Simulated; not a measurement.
# ZrIn: a line through an energy map

Aim: follow the energy of ZrIn (R-3m, No. 166; 2 atoms in the cell) along one coordinate, c/a of the conventional cell, with the other held at volume per atom = 20.35 Å³.

Program: an electronic-structure code. Level of theory: DFT PBEsol, scalar-relativistic, plane waves, PAW. These are calculated values, not measurements.

2 further runs of the same task are left out: 1 that didn't finish, 1 set aside as unsound or not needed.

## Step 1: The structure to begin with

Symmetry: R-3m, No. 166, trigonal system. Conventional cell: a = 3.178 Å, b = 3.178 Å, c = 15.172 Å, α = 90.00°, β = 90.00°, γ = 120.00°. Around Zr (site symmetry -3m) lie 6 In at 3.12 Å and 6 Zr at 3.18 Å. Around In (site symmetry -3m) lie 6 Zr at 3.12 Å and 6 In at 3.18 Å.

Coordinates:

```cif
data_structure
_symmetry_space_group_name_H-M 'P 1'
_symmetry_Int_Tables_number 1
_cell_length_a 5.3799
_cell_length_b 5.3799
_cell_length_c 5.3799
_cell_angle_alpha 34.358
_cell_angle_beta 34.358
_cell_angle_gamma 34.358
_cell_volume 44.23
loop_
_atom_site_label
_atom_site_type_symbol
_atom_site_fract_x
_atom_site_fract_y
_atom_site_fract_z
_atom_site_occupancy
Zr1 Zr 0.50000 0.50000 0.50000 1
In1 In 0.00000 0.00000 0.00000 1
```

It goes back to an entry of the Materials Project, which need not be the stable form.

This cell was relaxed beforehand with the same method: volume 22.12 Å³/atom, gap on the mesh none (metal).

## Step 2: What is varied

The energy is mapped over volume and the cell's shape.

- volume per atom: 5 values from 20.35 to 23.89 Å³
- c/a of the conventional cell: 5 values from 3.98 to 5.73

Nothing else is relaxed (symmetry fixes all fractional coordinates). Energies count from the relaxed crystal. Points are written as (first, second).

## Step 3: The run at (20.35 Å³, 3.98)

The input, input.yaml:

```yaml
crystal:
  lattice:
    - [1.6420634069, 0.94804575, 4.3567226313]
    - [-1.6420634069, 0.94804575, 4.3567226313]
    - [0.0, -1.8960915, 4.3567226313]
  atoms:
    - { symbol: Zr, position: [0.5, 0.5, 0.5] }
    - { symbol: In, position: [0.0, 0.0, 0.0] }
basis:
  ecutwfc: 420
kpoints:
  mp_grid: { grid: [18, 18, 18] }
hamiltonian:
  xc: pbesol
  pseudopotentials: { kind: paw }
scf:
  occupations: { method: gaussian, width: 0.15 }
output:
  forces: true
  stress: true
  eigenvalues: true
```

Run with:

```console
$ dft run input.yaml --threads 1 --pin off --max-ram 2048MiB --backend cpu --events-out ev --progress --plain --runs-dir out
```

Output:

```text
Warning: RAYON_NUM_THREADS=1 ignored (pool sized by the plan → 1); use --threads N
basis.fft_grid_basis auto: the FFT boxes are laid along the combinations [[1, 0, -1], [0, 1, -1], [0, 0, 1]] of the cell's own vectors, 3.284, 3.284 and 4.751 Å long. The dense box has 24×24×32 points. Along the cell's own vectors, as sized, it would have 32×32×32, 1.78 times as many. Of the 12 symmetry operations that the crystal satisfies within crystal.symmetry.tolerance (time reversal apart; of a slab, those that keep its plane) the dense box along the cell's own vectors carries 12, and the one as laid loses 8 of those. basis.fft_grid_basis: typed keeps the cell's own vectors: state it where this run's energies or levels are differenced outside the engine with another run's, or held beside a run that keeps those vectors.
Engine: dft, aarch64-unknown-linux-gnu
Pseudopotentials: kind: paw
Pseudopotential: Zr, paw, valence charge 12, recommended cutoff 420 eV (normal), Zr.paw
Pseudopotential: In, paw, valence charge 13, recommended cutoff 420 eV (normal), In.paw
Functional definition: PBEsol
  exchange = pbesol_x
  correlation = pbesol_c
Crystal: 2 atoms, lattice volume = 40.694 Å³
Basis set: ecut = 420 eV, 795 PW (Γ), FFT grids on a1−a3, a2−a3, a3, exchange–correlation on 48×48×64 points (8 copies of the dense FFT grid, shifted against one another)
Bands: 17, of which v1, the nominal top of the filled ones, is band 13 counted from 1 (12 counted from 0)
Symmetry: 12 space group operations
Space group: R-3m (ITA 166), of the structure as read, at distance tolerance 3.4e-5 Å
k-points: 580 of 5832
Non-local potential: Zr, projectors of the file, l = 0: 3, l = 1: 2, l = 2: 2, l = 3: 2
Non-local potential: In, projectors of the file, l = 0: 2, l = 1: 2, l = 2: 2, l = 3: 2
PAW form: soft (Blöchl's): semilocal exchange-correlation on the pseudo side does not see the compensation charge
PAW frozen core: Zr, regenerated for the run's functional, and the local potential with it (the file was generated under x = pbe(κ = 0.804, μ = 0.2195149727645171), c = pbe(β = 0.06672455060314922))
PAW frozen core: In, regenerated for the run's functional, and the local potential with it (the file was generated under x = pbe(κ = 0.804, μ = 0.2195149727645171), c = pbe(β = 0.06672455060314922))
PAW one-centre angular grid: Zr, 590 points (default); XC on 64 Gauss nodes
PAW one-centre angular grid: In, 590 points (default); XC on 64 Gauss nodes
Initial density: superposition of atomic densities (neutral atoms: chi_scale 0, normalization atom), corrected by the library's trained network
Initial wavefunctions: pseudopotential atomic-orbital guess
Functional: x = pbesol(κ = 0.804, μ = 0.12345679012345678), c = pbesol(β = 0.046)
SCF iter   1: F=—  HF=-9654.080221 eV  |F-HF|=—  |Δ(HF+E_count)|=         —  Δρ=4.89e-3  dr2=1.07e-2  ethr=1.77e-3  ⟨swp⟩=5.0  Hψ=45506  notcnv=0
preconditioner: auto → Kerker (q_TF=auto, 2.516 Å⁻¹)  [metal: Δε(μ)=0.005 eV  Ē_g=17.086 eV  σ=0.150 eV  W_gap=0.02  n_scr=14 (ndim 8)  ℏωp=27.9 eV  f_vac=0.000  D(μ)=1.73/eV (n_scr^D=14)]
SCF iter   2: F=—  HF=-9654.077085 eV  |F-HF|=—  |Δ(HF+E_count)|=   3.14e-3  Δρ=2.49e-3  dr2=3.07e-3  ethr=4.26e-5  ⟨swp⟩=1.4  Hψ=14887  notcnv=0
SCF iter   3: F=—  HF=-9654.076243 eV  |F-HF|=—  |Δ(HF+E_count)|=   8.42e-4  Δρ=3.32e-4  dr2=5.88e-5  ethr=1.23e-5  ⟨swp⟩=2.9  Hψ=16406  notcnv=0
SCF iter   4: F=—  HF=-9654.076232 eV  |F-HF|=—  |Δ(HF+E_count)|=   1.09e-5  Δρ=9.72e-5  dr2=3.47e-6  ethr=2.35e-7  ⟨swp⟩=2.3  Hψ=15206  notcnv=0
SCF iter   5: F=—  HF=-9654.076231 eV  |F-HF|=—  |Δ(HF+E_count)|=   1.30e-6  Δρ=2.56e-5  dr2=3.57e-7  ethr=1.39e-8  ⟨swp⟩=2.0  Hψ=14994  notcnv=0
SCF iter   6: F=-9654.076231 eV  HF=-9654.076231 eV  |F-HF|=9.20e-10  |Δ(HF+E_count)|=   8.49e-8  Δρ=5.62e-6  dr2=8.69e-9  ethr=4.00e-10  ⟨swp⟩=5.4  Hψ=44600  notcnv=0
SCF 1 converged in 6 iterations: F = -9654.076231 eV  dr2 = 8.69e-9
SCF converged after 6 iterations
Free energy (F): -9654.076231 eV
Harris-Foulkes:  -9654.076231 eV  (|F-HF|=9.20e-10)
Internal energy: -9654.056750 eV  (E = F + TS)
E sigma→0 (E₀):  -9654.066491 eV
Entropy (-TS):   -0.019481 eV (-9.740 meV/atom)
Fermi energy:    14.867280 eV
--- Per-component energies (eV) ---
  E_band       = -48.770324
  E_kinetic    = 582.518827
  E_local      = -1504.922431  (includes V_loc(G=0)·N_el)
  E_nonlocal   = 449.102306
  E_hartree    = 550.570610
  E_xc         = -377.749785
  E_vxc        = -295.155259  (∫ρ·V_xc dr)
  E_paw        = -6982.251586  (= ΣΔE_a)
  E_vpaw       = -381.454382  (= ΣTr[D̂ρ^β])
  E_aug_tail   = 0.000047  (compensation charges beyond the density's cutoff)
  E_ewald      = -2371.726362
  E_core_change = 0.401623  (= ΣΔE_core)
  E_smearing   = -0.019481  (= −TS)
  E_closure    = 0.000000  (closes the sum)
  Σ components = -9654.076231   (vs F -9654.076231, Δ=0.00e0)
--- Forces (eV/Å), atoms counted from 1 ---
  atom   1  Zr     0.00000000     0.00000000     0.00000000
  atom   2  In    -0.00000000     0.00000000     0.00000000
  max |Σ_I F_I| component: 6.16e-32 eV/Å
--- Stress (GPa, compression-positive) ---
        9.536355       0.000000       0.000000
        0.000000       9.536355      -0.000000
        0.000000      -0.000000      23.479990
  P = ⅓ Tr σ = 14.1842 GPa (141.842 kbar)
--- Band table (eV; the first three rows and the last of 580) ---
  k-point 0: bands = ["-33.7173", "-12.0247", "-11.4426", "-11.4426", "0.4492", "0.4588", "0.4588", "0.6623", "0.6623", "5.6226", "13.0007", "14.8425", "16.0909", "16.0909", "17.7554", "17.7554", "23.0023"]
  k-point 1: bands = ["-33.7151", "-12.0225", "-11.4625", "-11.4472", "0.4528", "0.4622", "0.4690", "0.6582", "0.6631", "5.6938", "13.0563", "14.7177", "15.9967", "16.1643", "17.6638", "17.8767", "22.8320"]
  k-point 2: bands = ["-33.7088", "-12.0163", "-11.5195", "-11.4604", "0.4442", "0.4908", "0.4979", "0.6467", "0.6658", "5.9059", "13.1957", "14.4432", "15.7234", "16.3821", "17.4142", "18.1473", "22.2775"]
  k-point 579: bands = ["-33.7157", "-12.0725", "-11.4483", "-11.4483", "0.4765", "0.4893", "0.4893", "0.6942", "0.6942", "7.2424", "9.8787", "14.9105", "15.6490", "15.6490", "17.4493", "17.4493", "24.6744"]
```

Wall time 34 s (1 thread of Arm Neoverse N1, shared host); peak memory 0.6 GiB.

Energy on the map's scale: 208 meV/atom.

## Step 4: Point (20.35 Å³, 4.36)

input.yaml: that of step 3 with these lines changed.

```diff
@@ -2,5 +2,5 @@
   lattice:
-    - [1.6420634069, 0.94804575, 4.3567226313]
-    - [-1.6420634069, 0.94804575, 4.3567226313]
-    - [0.0, -1.8960915, 4.3567226313]
+    - [1.5930082942, 0.9197237675, 4.6291759024]
+    - [-1.5930082942, 0.9197237675, 4.6291759024]
+    - [0.0, -1.8394475349, 4.6291759024]
   atoms:
```

Run with:

```console
$ dft run input.yaml --threads 1 --pin off --max-ram 2048MiB --backend cpu --events-out ev --progress --plain --runs-dir out
```

Output:

```text
Warning: RAYON_NUM_THREADS=1 ignored (pool sized by the plan → 1); use --threads N
basis.fft_grid_basis auto: the FFT boxes are laid along the combinations [[1, 0, -1], [0, 1, -1], [0, 0, 1]] of the cell's own vectors, 3.186, 3.186 and 4.981 Å long. The dense box has 24×24×36 points. Along the cell's own vectors, as sized, it would have 36×36×36, 2.25 times as many. Of the 12 symmetry operations that the crystal satisfies within crystal.symmetry.tolerance (time reversal apart; of a slab, those that keep its plane) the dense box along the cell's own vectors carries 12, and the one as laid loses 8 of those. basis.fft_grid_basis: typed keeps the cell's own vectors: state it where this run's energies or levels are differenced outside the engine with another run's, or held beside a run that keeps those vectors.
Engine: dft, aarch64-unknown-linux-gnu
Pseudopotentials: kind: paw
Pseudopotential: Zr, paw, valence charge 12, recommended cutoff 420 eV (normal), Zr.paw
Pseudopotential: In, paw, valence charge 13, recommended cutoff 420 eV (normal), In.paw
Functional definition: PBEsol
  exchange = pbesol_x
  correlation = pbesol_c
Crystal: 2 atoms, lattice volume = 40.694 Å³
Basis set: ecut = 420 eV, 807 PW (Γ), FFT grids on a1−a3, a2−a3, a3, exchange–correlation on 48×48×72 points (8 copies of the dense FFT grid, shifted against one another)
Bands: 17, of which v1, the nominal top of the filled ones, is band 13 counted from 1 (12 counted from 0)
Symmetry: 12 space group operations
Space group: R-3m (ITA 166), of the structure as read, at distance tolerance 3.4e-5 Å
k-points: 580 of 5832
Non-local potential: Zr, projectors of the file, l = 0: 3, l = 1: 2, l = 2: 2, l = 3: 2
Non-local potential: In, projectors of the file, l = 0: 2, l = 1: 2, l = 2: 2, l = 3: 2
PAW form: soft (Blöchl's): semilocal exchange-correlation on the pseudo side does not see the compensation charge
PAW frozen core: Zr, regenerated for the run's functional, and the local potential with it (the file was generated under x = pbe(κ = 0.804, μ = 0.2195149727645171), c = pbe(β = 0.06672455060314922))
PAW frozen core: In, regenerated for the run's functional, and the local potential with it (the file was generated under x = pbe(κ = 0.804, μ = 0.2195149727645171), c = pbe(β = 0.06672455060314922))
PAW one-centre angular grid: Zr, 590 points (default); XC on 64 Gauss nodes
PAW one-centre angular grid: In, 590 points (default); XC on 64 Gauss nodes
Initial density: superposition of atomic densities (neutral atoms: chi_scale 0, normalization atom), corrected by the library's trained network
Initial wavefunctions: pseudopotential atomic-orbital guess
Functional: x = pbesol(κ = 0.804, μ = 0.12345679012345678), c = pbesol(β = 0.046)
SCF iter   1: F=—  HF=-9654.289578 eV  |F-HF|=—  |Δ(HF+E_count)|=         —  Δρ=5.43e-3  dr2=1.14e-2  ethr=1.77e-3  ⟨swp⟩=5.0  Hψ=43966  notcnv=0
preconditioner: auto → Kerker (q_TF=auto, 2.516 Å⁻¹)  [metal: Δε(μ)=0.004 eV  Ē_g=17.085 eV  σ=0.150 eV  W_gap=0.01  n_scr=14 (ndim 8)  ℏωp=27.9 eV  f_vac=0.000  D(μ)=1.65/eV (n_scr^D=14)]
SCF iter   2: F=—  HF=-9654.286286 eV  |F-HF|=—  |Δ(HF+E_count)|=   3.29e-3  Δρ=2.74e-3  dr2=3.26e-3  ethr=4.57e-5  ⟨swp⟩=1.4  Hψ=15324  notcnv=0
SCF iter   3: F=—  HF=-9654.285367 eV  |F-HF|=—  |Δ(HF+E_count)|=   9.19e-4  Δρ=3.72e-4  dr2=6.84e-5  ethr=1.30e-5  ⟨swp⟩=2.5  Hψ=14655  notcnv=0
SCF iter   4: F=—  HF=-9654.285354 eV  |F-HF|=—  |Δ(HF+E_count)|=   1.25e-5  Δρ=9.51e-5  dr2=3.76e-6  ethr=2.74e-7  ⟨swp⟩=2.7  Hψ=15002  notcnv=0
SCF iter   5: F=—  HF=-9654.285353 eV  |F-HF|=—  |Δ(HF+E_count)|=   1.14e-6  Δρ=2.87e-5  dr2=3.45e-7  ethr=1.50e-8  ⟨swp⟩=2.0  Hψ=14763  notcnv=0
SCF iter   6: F=-9654.285353 eV  HF=-9654.285353 eV  |F-HF|=3.49e-10  |Δ(HF+E_count)|=   1.05e-7  Δρ=5.51e-6  dr2=7.89e-9  ethr=4.00e-10  ⟨swp⟩=5.3  Hψ=44285  notcnv=0
SCF 1 converged in 6 iterations: F = -9654.285353 eV  dr2 = 7.89e-9
SCF converged after 6 iterations
Free energy (F): -9654.285353 eV
Harris-Foulkes:  -9654.285353 eV  (|F-HF|=3.49e-10)
Internal energy: -9654.266650 eV  (E = F + TS)
E sigma→0 (E₀):  -9654.276002 eV
Entropy (-TS):   -0.018703 eV (-9.351 meV/atom)
Fermi energy:    14.822902 eV
--- Per-component energies (eV) ---
  E_band       = -47.586063
  E_kinetic    = 581.991142
  E_local      = -1493.177637  (includes V_loc(G=0)·N_el)
  E_nonlocal   = 449.270327
  E_hartree    = 545.509555
  E_xc         = -377.423514
  E_vxc        = -294.756826  (∫ρ·V_xc dr)
  E_paw        = -6982.546241  (= ΣΔE_a)
  E_vpaw       = -381.932279  (= ΣTr[D̂ρ^β])
  E_aug_tail   = 0.000049  (compensation charges beyond the density's cutoff)
  E_ewald      = -2378.291954
  E_core_change = 0.401623  (= ΣΔE_core)
  E_smearing   = -0.018703  (= −TS)
  E_closure    = -0.000000  (closes the sum)
  Σ components = -9654.285353   (vs F -9654.285353, Δ=0.00e0)
--- Forces (eV/Å), atoms counted from 1 ---
  atom   1  Zr     0.00000000     0.00000000    -0.00000000
  atom   2  In     0.00000000     0.00000000     0.00000000
  max |Σ_I F_I| component: 8.41e-30 eV/Å
--- Stress (GPa, compression-positive) ---
        7.443421       0.000000      -0.000000
        0.000000       7.443421       0.000000
        0.000000       0.000000      19.272688
  P = ⅓ Tr σ = 11.3865 GPa (113.865 kbar)
--- Band table (eV; the first three rows and the last of 580) ---
  k-point 0: bands = ["-33.6247", "-11.8963", "-11.2604", "-11.2604", "0.4142", "0.4469", "0.4469", "0.7199", "0.7199", "5.5107", "12.6443", "14.0461", "16.1887", "16.1887", "18.1982", "18.1982", "21.6927"]
  k-point 1: bands = ["-33.6216", "-11.8929", "-11.2862", "-11.2662", "0.4226", "0.4455", "0.4595", "0.7132", "0.7192", "5.5839", "12.7137", "13.9937", "16.0799", "16.2709", "18.1197", "18.2470", "21.6702"]
  k-point 2: bands = ["-33.6127", "-11.8828", "-11.3602", "-11.2829", "0.4183", "0.4694", "0.4958", "0.6940", "0.7173", "5.8024", "12.8902", "13.8756", "15.7909", "16.5148", "17.9025", "18.3504", "21.6134"]
  k-point 579: bands = ["-33.6237", "-11.9296", "-11.2632", "-11.2632", "0.4319", "0.4604", "0.4604", "0.7397", "0.7397", "6.8314", "9.7610", "14.3816", "15.9379", "15.9379", "17.9410", "17.9410", "24.1805"]
```

It took 34 s on 1 thread of Arm Neoverse N1, shared host; peak memory 0.59 GiB.

On the map this point reads 103 meV/atom.

## Step 5: Point (20.35 Å³, 4.77)

input.yaml: that of step 4 with these lines changed.

```diff
@@ -2,5 +2,5 @@
   lattice:
-    - [1.5930082942, 0.9197237675, 4.6291759024]
-    - [-1.5930082942, 0.9197237675, 4.6291759024]
-    - [0.0, -1.8394475349, 4.6291759024]
+    - [1.5454122845, 0.8922441984, 4.9187079561]
+    - [-1.5454122845, 0.8922441984, 4.9187079561]
+    - [0.0, -1.7844883969, 4.9187079561]
   atoms:
```

Run with:

```console
$ dft run input.yaml --threads 1 --pin off --max-ram 2048MiB --backend cpu --events-out ev --progress --plain --runs-dir out
```

Output:

```text
Warning: RAYON_NUM_THREADS=1 ignored (pool sized by the plan → 1); use --threads N
basis.fft_grid_basis auto: the FFT boxes are laid along the combinations [[1, 0, -1], [0, 1, -1], [0, 0, 1]] of the cell's own vectors, 3.091, 3.091 and 5.232 Å long. The dense box has 24×24×36 points. Along the cell's own vectors, as sized, it would have 36×36×36, 2.25 times as many. Of the 12 symmetry operations that the crystal satisfies within crystal.symmetry.tolerance (time reversal apart; of a slab, those that keep its plane) the dense box along the cell's own vectors carries 12, and the one as laid loses 8 of those. basis.fft_grid_basis: typed keeps the cell's own vectors: state it where this run's energies or levels are differenced outside the engine with another run's, or held beside a run that keeps those vectors.
Engine: dft, aarch64-unknown-linux-gnu
Pseudopotentials: kind: paw
Pseudopotential: Zr, paw, valence charge 12, recommended cutoff 420 eV (normal), Zr.paw
Pseudopotential: In, paw, valence charge 13, recommended cutoff 420 eV (normal), In.paw
Functional definition: PBEsol
  exchange = pbesol_x
  correlation = pbesol_c
Crystal: 2 atoms, lattice volume = 40.694 Å³
Basis set: ecut = 420 eV, 809 PW (Γ), FFT grids on a1−a3, a2−a3, a3, exchange–correlation on 48×48×72 points (8 copies of the dense FFT grid, shifted against one another)
Bands: 17, of which v1, the nominal top of the filled ones, is band 13 counted from 1 (12 counted from 0)
Symmetry: 12 space group operations
Space group: R-3m (ITA 166), of the structure as read, at distance tolerance 3.4e-5 Å
k-points: 580 of 5832
Non-local potential: Zr, projectors of the file, l = 0: 3, l = 1: 2, l = 2: 2, l = 3: 2
Non-local potential: In, projectors of the file, l = 0: 2, l = 1: 2, l = 2: 2, l = 3: 2
PAW form: soft (Blöchl's): semilocal exchange-correlation on the pseudo side does not see the compensation charge
PAW frozen core: Zr, regenerated for the run's functional, and the local potential with it (the file was generated under x = pbe(κ = 0.804, μ = 0.2195149727645171), c = pbe(β = 0.06672455060314922))
PAW frozen core: In, regenerated for the run's functional, and the local potential with it (the file was generated under x = pbe(κ = 0.804, μ = 0.2195149727645171), c = pbe(β = 0.06672455060314922))
PAW one-centre angular grid: Zr, 590 points (default); XC on 64 Gauss nodes
PAW one-centre angular grid: In, 590 points (default); XC on 64 Gauss nodes
Initial density: superposition of atomic densities (neutral atoms: chi_scale 0, normalization atom), corrected by the library's trained network
Initial wavefunctions: pseudopotential atomic-orbital guess
Functional: x = pbesol(κ = 0.804, μ = 0.12345679012345678), c = pbesol(β = 0.046)
SCF iter   1: F=—  HF=-9654.400358 eV  |F-HF|=—  |Δ(HF+E_count)|=         —  Δρ=5.93e-3  dr2=1.34e-2  ethr=1.77e-3  ⟨swp⟩=5.0  Hψ=44016  notcnv=0
preconditioner: auto → Kerker (q_TF=auto, 2.516 Å⁻¹)  [metal: Δε(μ)=0.001 eV  Ē_g=17.096 eV  σ=0.150 eV  W_gap=0.00  n_scr=14 (ndim 8)  ℏωp=27.9 eV  f_vac=0.000  D(μ)=1.49/eV (n_scr^D=16)]
SCF iter   2: F=—  HF=-9654.396952 eV  |F-HF|=—  |Δ(HF+E_count)|=   3.41e-3  Δρ=3.07e-3  dr2=3.68e-3  ethr=5.34e-5  ⟨swp⟩=1.1  Hψ=14657  notcnv=0
SCF iter   3: F=—  HF=-9654.396025 eV  |F-HF|=—  |Δ(HF+E_count)|=   9.28e-4  Δρ=3.31e-4  dr2=4.51e-5  ethr=1.47e-5  ⟨swp⟩=2.6  Hψ=14756  notcnv=0
SCF iter   4: F=—  HF=-9654.396023 eV  |F-HF|=—  |Δ(HF+E_count)|=   1.51e-6  Δρ=9.79e-5  dr2=2.76e-6  ethr=1.80e-7  ⟨swp⟩=2.0  Hψ=14357  notcnv=0
SCF iter   5: F=—  HF=-9654.396022 eV  |F-HF|=—  |Δ(HF+E_count)|=   1.14e-6  Δρ=2.82e-5  dr2=3.50e-7  ethr=1.10e-8  ⟨swp⟩=2.1  Hψ=14746  notcnv=0
SCF iter   6: F=-9654.396022 eV  HF=-9654.396022 eV  |F-HF|=1.20e-9  |Δ(HF+E_count)|=   7.95e-8  Δρ=4.78e-6  dr2=6.19e-9  ethr=4.00e-10  ⟨swp⟩=5.6  Hψ=44507  notcnv=0
SCF 1 converged in 6 iterations: F = -9654.396022 eV  dr2 = 6.19e-9
SCF converged after 6 iterations
Free energy (F): -9654.396022 eV
Harris-Foulkes:  -9654.396022 eV  (|F-HF|=1.20e-9)
Internal energy: -9654.378965 eV  (E = F + TS)
E sigma→0 (E₀):  -9654.387494 eV
Entropy (-TS):   -0.017057 eV (-8.528 meV/atom)
Fermi energy:    14.895745 eV
--- Per-component energies (eV) ---
  E_band       = -46.949891
  E_kinetic    = 581.644330
  E_local      = -1487.252545  (includes V_loc(G=0)·N_el)
  E_nonlocal   = 449.550261
  E_hartree    = 542.995878
  E_xc         = -377.160349
  E_vxc        = -294.442484  (∫ρ·V_xc dr)
  E_paw        = -6982.874555  (= ΣΔE_a)
  E_vpaw       = -382.441355  (= ΣTr[D̂ρ^β])
  E_aug_tail   = 0.000049  (compensation charges beyond the density's cutoff)
  E_ewald      = -2381.683658
  E_core_change = 0.401623  (= ΣΔE_core)
  E_smearing   = -0.017057  (= −TS)
  E_closure    = -0.000000  (closes the sum)
  Σ components = -9654.396022   (vs F -9654.396022, Δ=0.00e0)
--- Forces (eV/Å), atoms counted from 1 ---
  atom   1  Zr    -0.00000000     0.00000000     0.00000000
  atom   2  In     0.00000000    -0.00000000     0.00000000
  max |Σ_I F_I| component: 2.10e-30 eV/Å
--- Stress (GPa, compression-positive) ---
        8.839356       0.000000       0.000000
        0.000000       8.839356      -0.000000
        0.000000      -0.000000      10.250971
  P = ⅓ Tr σ = 9.3099 GPa (93.099 kbar)
--- Band table (eV; the first three rows and the last of 580) ---
  k-point 0: bands = ["-33.5734", "-11.8225", "-11.0808", "-11.0808", "0.3441", "0.3991", "0.3991", "0.7694", "0.7694", "5.3829", "12.3086", "13.3350", "16.2786", "16.2786", "18.6526", "18.6526", "20.3558"]
  k-point 1: bands = ["-33.5690", "-11.8175", "-11.1145", "-11.0883", "0.3552", "0.3959", "0.4145", "0.7594", "0.7675", "5.4579", "12.3915", "13.3275", "16.1587", "16.3703", "18.5842", "18.6430", "20.3626"]
  k-point 2: bands = ["-33.5565", "-11.8032", "-11.2105", "-11.1097", "0.3561", "0.4172", "0.4591", "0.7307", "0.7624", "5.6824", "12.6007", "13.3305", "15.8500", "16.6421", "18.3933", "18.5928", "20.4082"]
  k-point 579: bands = ["-33.5729", "-11.8446", "-11.0821", "-11.0821", "0.3559", "0.4047", "0.4047", "0.7796", "0.7796", "6.4296", "9.6599", "13.8617", "16.1480", "16.1480", "18.4693", "18.4693", "22.8496"]
```

Run time: 34 s. Hardware: 1 thread of Arm Neoverse N1, shared host; peak memory 0.6 GiB.

On the map this point reads 48 meV/atom.

(Part 1 of 2 ends here.)
